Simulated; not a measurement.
# AlFHSe radical: one structure at several levels

A test off equilibrium: a structure displaced at random from a GFN2-xTB minimum is computed at several levels, and each is set against CCSD(T).

The runs use an electronic-structure code, Gaussian basis; single points in def2-TZVPP.

Cores are frozen in the correlated methods. Filled d shells of the heavier atoms are correlated. Orbitals are unrestricted.

## 1. The system as given

SMILES `[F][Al][SeH]`, 4 atoms, charge 0, spin multiplicity 2.

Atoms are counted from 1 here; the program's logs count them from 0.

Bond lengths: F1–Al2 1.699 Å, Al2–Se3 2.388 Å. Angles: F1–Al2–Se3 124.5°.

Coordinates:

```xyz
4
AlFHSe
F    -1.9932    0.0271    0.9240
Al   -0.3391    0.4015    1.0257
Se    1.3596   -0.6025   -0.3201
H     0.8857    0.5416   -1.6774
```

## 2. CCSD(T)/def2-TZVPP

run/in.yaml reads:

```yaml
crystal:
  periodic: [false, false, false]
  atoms:
    - {symbol: F, position_ang: [-1.993200, 0.027100, 0.924000]}
    - {symbol: Al, position_ang: [-0.339100, 0.401500, 1.025700]}
    - {symbol: Se, position_ang: [1.359600, -0.602500, -0.320100]}
    - {symbol: H, position_ang: [0.885700, 0.541600, -1.677400]}
basis:
  gaussian: {orbitals: def2-TZVPP}
magnetization: {spin_polarized: true, initial_magnetization: 1}
correlation: {method: ccsd_t}
scf: {omitted_lower_state_checks: [cluster_reference]}
output: {forces: true}
```

No record of the launch command was kept for these runs.

The program printed:

```text
Functional definition: HF
  name "HF"
  cite "Fock, Z. Phys. 61, 126 (1930) doi:10.1007/BF01340294"
  parent pbe
  exchange = exact_x
  correlation = 0
these checks for a lower state are left out or cut short: cluster_reference
864 factors; integrals over basis functions are off by at most 9.7e-4 eV
mean field evaluation 1: about -74607.8384 eV, gradient 2.3e1 eV
mean field evaluation 2: about -74607.8421 eV, gradient 2.3e1 eV
mean field evaluation 4: about -74610.4109 eV, gradient 2.3e0 eV
mean field evaluation 8: about -74610.5678 eV, gradient 2.9e-1 eV
mean field evaluation 16: about -74610.2637 eV, gradient 2.1e0 eV
mean field -74610.57087033 eV, -2741.8879066234 hartree, gradient 2.3e-6 eV, S^2 0.760072; 2 other end points of the search recorded, 0 dependent functions left out
15 core orbitals not correlated: weight in the atoms' cores, before any rotation towards them, 1.000 or more for the frozen orbitals, at most 0.000 for the correlated occupied ones
reference -74610.57087033 eV, -2741.8879066234 hartree; 14, 13 occupied and 106, 107 virtual orbitals, 864 factors
second order -15.78385888 eV of doubles, -0.00000000 eV of singles
cycle   1  -15.64969603 eV  change    1.3e-1 eV  update   9.7e-2
cycle   2  -16.05108097 eV  change   -4.0e-1 eV  update   3.4e-2
cycle   3  -16.16190944 eV  change   -1.1e-1 eV  update   2.1e-2
cycle   4  -16.15003107 eV  change    1.2e-2 eV  update   7.3e-3
cycle   5  -16.14853970 eV  change    1.5e-3 eV  update   3.8e-3
cycle   6  -16.15095458 eV  change   -2.4e-3 eV  update   1.8e-3
cycle   7  -16.15062027 eV  change    3.3e-4 eV  update   8.5e-4
cycle   8  -16.15070208 eV  change   -8.2e-5 eV  update   3.8e-4
cycle   9  -16.15088128 eV  change   -1.8e-4 eV  update   2.1e-4
cycle  10  -16.15080241 eV  change    7.9e-5 eV  update   1.1e-4
cycle  11  -16.15078288 eV  change    2.0e-5 eV  update   6.1e-5
cycle  12  -16.15081536 eV  change   -3.2e-5 eV  update   3.0e-5
cycle  13  -16.15081326 eV  change    2.1e-6 eV  update   1.2e-5
cycle  14  -16.15082046 eV  change   -7.2e-6 eV  update   6.1e-6
cycle  15  -16.15082580 eV  change   -5.3e-6 eV  update   3.1e-6
cycle  16  -16.15082534 eV  change    4.7e-7 eV  update   1.8e-6
cycle  17  -16.15082540 eV  change   -6.2e-8 eV  update   9.8e-7
cycle  18  -16.15082519 eV  change    2.0e-7 eV  update   5.1e-7
cycle  19  -16.15082511 eV  change    8.1e-8 eV  update   2.8e-7
perturbative correction -0.58255446 eV, -0.0214084815 hartree
the calculation of the forces begins
working
working
Total energy: -74627.30424990 eV, -2742.5028469804 hartree
Atom 0 at    -1.993200     0.027100     0.924000 Å, force     1.118835     0.206712    -0.037784 eV/Å
Atom 1 at    -0.339100     0.401500     1.025700 Å, force    -0.911741    -0.221148    -0.122856 eV/Å
Atom 2 at     1.359600    -0.602500    -0.320100 Å, force    -0.956995     2.049447    -2.346838 eV/Å
Atom 3 at     0.885700     0.541600    -1.677400 Å, force     0.749900    -2.035011     2.507477 eV/Å
Dipole moment:     0.212648     0.182601     0.044336 e Å
Checks for a lower state left out: cluster_reference
```

Wall time 3.2 min (4 threads, shared host); peak memory 2.9 GiB.

## 3. PBE0-D4/def2-TZVPP

run/in.yaml: that of step 2 with these lines changed.

```diff
@@ -10,4 +10,3 @@
 magnetization: {spin_polarized: true, initial_magnetization: 1}
-correlation: {method: ccsd_t}
-scf: {omitted_lower_state_checks: [cluster_reference]}
-output: {forces: true}
+hamiltonian: {xc: pbe0, dispersion: d4}
+output: {forces: true, orbitals: {seedname: orbitals}}
```

The log in run was not kept; the run's report gives a total energy of -74668.948741 eV.

Run time: 1.9 s. Hardware: 4 threads, shared host; peak memory 0.34 GiB.

## 4. wB97M-V/def2-TZVPP

run/in.yaml: that of step 3 with these lines changed.

```diff
@@ -10,3 +10,3 @@
 magnetization: {spin_polarized: true, initial_magnetization: 1}
-hamiltonian: {xc: pbe0, dispersion: d4}
-output: {forces: true, orbitals: {seedname: orbitals}}
+hamiltonian: {xc: {name: wB97M-V}}
+output: {forces: true}
```

The log in run was not kept; the run's report gives a total energy of -74677.435216 eV.

Run time: 6.5 s. Hardware: 4 threads, shared host; peak memory 0.5 GiB.

## 5. r2SCAN-D4/def2-TZVPP

run/in.yaml: that of step 4 with these lines changed.

```diff
@@ -10,3 +10,3 @@
 magnetization: {spin_polarized: true, initial_magnetization: 1}
-hamiltonian: {xc: {name: wB97M-V}}
+hamiltonian: {xc: r2scan, dispersion: d4}
 output: {forces: true}
```

The log in run was not kept; the run's report gives a total energy of -74680.256741 eV.

It took 3.6 s on 4 threads, shared host; peak memory 0.27 GiB.

## 6. PBE-D4/def2-TZVPP

run/in.yaml: that of step 5 with these lines changed.

```diff
@@ -10,3 +10,3 @@
 magnetization: {spin_polarized: true, initial_magnetization: 1}
-hamiltonian: {xc: r2scan, dispersion: d4}
+hamiltonian: {xc: pbe, dispersion: d4}
 output: {forces: true}
```

The log in run was not kept; the run's report gives a total energy of -74666.455616 eV.

Run time: 1.4 s. Hardware: 4 threads, shared host; peak memory 0.17 GiB.

## 7. BHLYP-D4/def2-TZVPP

run/in.yaml: that of step 6 with these lines changed.

```diff
@@ -10,3 +10,3 @@
 magnetization: {spin_polarized: true, initial_magnetization: 1}
-hamiltonian: {xc: pbe, dispersion: d4}
+hamiltonian: {xc: {name: BHLYP}, dispersion: d4}
 output: {forces: true}
```

The program printed:

```text
Functional definition: BHLYP
  name "BHLYP"
  cite "Becke, J. Chem. Phys. 98, 1372 (1993) doi:10.1063/1.464304"
  cite "Becke, Phys. Rev. A 38, 3098 (1988) doi:10.1103/PhysRevA.38.3098"
  cite "Lee, Yang & Parr, Phys. Rev. B 37, 785 (1988) doi:10.1103/PhysRevB.37.785"
  parameter a = 0.5
  exchange = (1 - a)*b88_x + a*exact_x
  correlation = lyp_c
1004 factors; their error is unknown
mean field evaluation 1: about -74677.3567 eV, gradient 2.7e1 eV
mean field evaluation 2: about -74675.5124 eV, gradient 4.0e1 eV
mean field evaluation 4: about -74680.0297 eV, gradient 1.3e0 eV
mean field evaluation 8: about -74680.0455 eV, gradient 4.2e-2 eV
mean field evaluation 16: about -74680.9508 eV, gradient 6.2e-4 eV
mean field -74680.95083639 eV, -2744.4743226707 hartree, gradient 4.7e-5 eV, S^2 0.755293; 0 other end points of the search recorded, 0 dependent functions left out
the calculation of the forces begins
reference -74680.95098212 eV, -2744.4743280262 hartree; 29, 28 occupied and 106, 107 virtual orbitals, 1004 factors
Total energy: -74681.08141713 eV, -2744.4791214246 hartree
Atom 0 at    -1.993200     0.027100     0.924000 Å, force     1.466811     0.263564    -0.032367 eV/Å
Atom 1 at    -0.339100     0.401500     1.025700 Å, force    -1.227740    -0.288890    -0.114341 eV/Å
Atom 2 at     1.359600    -0.602500    -0.320100 Å, force    -1.088275     2.252319    -2.560208 eV/Å
Atom 3 at     0.885700     0.541600    -1.677400 Å, force     0.849205    -2.226993     2.706916 eV/Å
Dipole moment:     0.238726     0.204303     0.066250 e Å
```

It took 2.3 s on 4 threads, shared host; peak memory 0.35 GiB.

## 8. CAM-B3LYP-D4/def2-TZVPP

run/in.yaml: that of step 7 with these lines changed.

```diff
@@ -10,3 +10,3 @@
 magnetization: {spin_polarized: true, initial_magnetization: 1}
-hamiltonian: {xc: {name: BHLYP}, dispersion: d4}
+hamiltonian: {xc: {name: CAM-B3LYP}, dispersion: d4}
 output: {forces: true}
```

The program printed:

```text
Functional definition: CAM-B3LYP
  name "CAM-B3LYP"
  cite "Yanai, Tew & Handy, Chem. Phys. Lett. 393, 51 (2004) doi:10.1016/j.cplett.2004.06.011"
  cite "Iikura, Tsuneda, Yanai & Hirao, J. Chem. Phys. 115, 3540 (2001) doi:10.1063/1.1383587"
[... 2 set-up lines as earlier in the session ...]
  cite "Vosko, Wilk & Nusair, Can. J. Phys. 58, 1200 (1980) doi:10.1139/p80-159"
  parameter alpha = 0.19
  parameter beta = 0.46
  parameter omega = 0.33/bohr
  parameter ac = 0.81
  # Exact exchange under (alpha + beta erf(omega r))/r, Becke's under what is left of 1/r.
  exchange = (1 - alpha - beta)*b88_x + beta*b88_x_sr(omega) + alpha*exact_x + beta*exact_x_lr(omega)
  correlation = (1 - ac)*vwn5_c + ac*lyp_c
912 factors; their error is unknown
188 factors; integrals over basis functions are off by at most 2.9e-5 eV
mean field evaluation 1: about -74681.8273 eV, gradient 2.9e1 eV
mean field evaluation 2: about -74677.9548 eV, gradient 5.0e1 eV
mean field evaluation 4: about -74684.8235 eV, gradient 1.5e0 eV
mean field evaluation 8: about -74684.8449 eV, gradient 6.4e-2 eV
mean field evaluation 16: about -74685.1690 eV, gradient 3.4e-4 eV
mean field -74685.16902315 eV, -2744.6293381751 hartree, gradient 6.2e-5 eV, S^2 0.754576; 0 other end points of the search recorded, 0 dependent functions left out
the calculation of the forces begins
reference -74685.16912793 eV, -2744.6293420256 hartree; 29, 28 occupied and 106, 107 virtual orbitals, 912 factors
Total energy: -74685.24219856 eV, -2744.6320273218 hartree
Atom 0 at    -1.993200     0.027100     0.924000 Å, force     1.162870     0.204964    -0.040277 eV/Å
Atom 1 at    -0.339100     0.401500     1.025700 Å, force    -0.932675    -0.234008    -0.111887 eV/Å
Atom 2 at     1.359600    -0.602500    -0.320100 Å, force    -1.049078     2.186290    -2.475046 eV/Å
Atom 3 at     0.885700     0.541600    -1.677400 Å, force     0.818883    -2.157246     2.627210 eV/Å
Dipole moment:     0.226375     0.198806     0.059754 e Å
```

Run time: 2.3 s. Hardware: 4 threads, shared host; peak memory 0.38 GiB.

## 9. Side by side

```
      method  RMS force component (eV/Å)  RMS error against CCSD(T) (eV/Å)  angle to CCSD(T) forces (°)  dipole (D)
     CCSD(T)                       1.408                         reference                    reference        1.36
     PBE0-D4                       1.457                             0.052                          0.8        1.44
     wB97M-V                       1.484                             0.111                          3.2        1.52
   r2SCAN-D4                       1.428                             0.038                          1.3        1.36
      PBE-D4                       1.279                             0.225                          7.9        1.36
    BHLYP-D4                       1.572                             0.187                          3.5        1.54
CAM-B3LYP-D4                       1.488                             0.082                          0.8        1.48
```

Energy less the free neutral atoms in their ground states at the same level (atoms from separate runs):

Differences are taken before rounding.

```
      method                    rung  energy less atoms (kJ/mol)  from CCSD(T) (kJ/mol)
      PBE-D4                     GGA                     -1103.7                  -70.4
   r2SCAN-D4                meta-GGA                     -1090.6                  -57.4
     PBE0-D4                  hybrid                     -1055.5                  -22.2
    BHLYP-D4                  hybrid                     -1001.6                  +31.7
CAM-B3LYP-D4  range-separated hybrid                     -1057.9                  -24.7
     wB97M-V  range-separated hybrid                     -1051.3                  -18.0
Hartree-Fock            wavefunction                      -721.3                 +312.0
         MP2            wavefunction                     -1071.1                  -37.8
        CCSD            wavefunction                     -1005.8                  +27.5
     CCSD(T)            wavefunction                     -1033.2                      0
```

What each level took, beside its miss in the forces (shared host):

```
      method     time  RMS force error (eV/Å)
     CCSD(T)  3.2 min                       0
     PBE0-D4    1.9 s                   0.052
     wB97M-V    6.5 s                   0.111
   r2SCAN-D4    3.6 s                   0.038
      PBE-D4    1.4 s                   0.225
    BHLYP-D4    2.3 s                   0.187
CAM-B3LYP-D4    2.3 s                   0.082
```

## 10. Summary of results

| quantity | value |
| --- | --- |
| energy less free atoms, CCSD(T)/def2-TZVPP | -1033.2 kJ/mol |
| RMS force component | 1.279 to 1.572 eV/Å over the methods |
| RMS force error | PBE0-D4 0.052, wB97M-V 0.111, r2SCAN-D4 0.038, PBE-D4 0.225, BHLYP-D4 0.187, CAM-B3LYP-D4 0.082 eV/Å |
| HOMO and LUMO, PBE0-D4 | -6.21 and -3.08 eV |
| T1 diagnostic | 0.015 |

In words: Against CCSD(T) the functionals' energies less atoms differ by -70.4 to +31.7 kJ/mol, PBE-D4 by -70.4 kJ/mol. A larger basis would deepen the CCSD(T) value, while the functionals are nearly converged already, so the order here is not reliable. The forces of r2SCAN-D4 come nearest to CCSD(T), those of PBE-D4 are farthest. Frozen-core CCSD(T) forces in triple zeta carry basis errors of their own, and this is one geometry, so small gaps rank nothing.
